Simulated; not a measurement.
# NbAu2 under changes of volume

One of the cells (16.687 Å³/atom); the others are scaled copies at fixed shape and fractional positions:

```
Au Nb
1.0
     4.61000    0.00000    0.00000
    -2.30500    3.99238    0.00000
     0.00000    0.00000    2.72000
Au Nb
2 1
Direct
  0.66667 0.33333 0.50000
  0.33333 0.66667 0.50000
  0.00000 0.00000 0.00000
```

| Quantity | Value |
| --- | --- |
| Program | unnamed code |
| Functional | LDA |
| Potentials or basis | built-in PAW |
| Cutoff | 420 eV (not typed: the program's choice for these potentials) |
| k mesh | 7 × 7 × 10 |
| Occupations | fermi-dirac, width 0.05 eV |
| Spin | no spin polarisation |

```csv
volume (Å³/atom),energy over the lowest point (meV/atom),pressure (GPa)
15.686,?,?
16.020,8.40,6.6
16.353,0.00,1.6
16.687,1.39,-2.8
17.021,11.44,-6.7
17.355,29.12,-10.2
17.688,53.54,-13.2
```

Problem. What does the run at 15.686 Å³/atom give?

Solution. Energy over the lowest point 27.87 meV/atom; pressure 12.3 GPa.

Worked out: A Birch-Murnaghan fit of order 3 (a polynomial in V^(-2/3)) to the other rows has its minimum at 16.47 Å³/atom with B0 = V·E''(V) = 222 GPa and B' = 5.1 at fixed shape and positions, which overstates the stiffness. It gives 27.87 meV/atom at 15.686 Å³/atom, against the run's 27.87, and -dE/dV = 12.2 GPa, against 12.3.

Energies are extrapolated to zero smearing.

Caveats: the PAW data sets come from PBE, with cores solved anew for the run's functional, which leaves a small shift of forces and pressure.

Run times: 7 timed runs behind this (LDA single point; inputs of 3 atoms) needed 3.8 to 5.5 s of wall time each (median 4 s), on 2 threads of Intel Xeon at 2.5 GHz (Skylake/Cascade Lake). Launch command: `dft run input.yaml --threads 2 --pin off --max-ram 5632MiB --backend cpu --events-out ev --progress --plain --runs-dir out`. The hosts were shared with other jobs. The program was a development build.
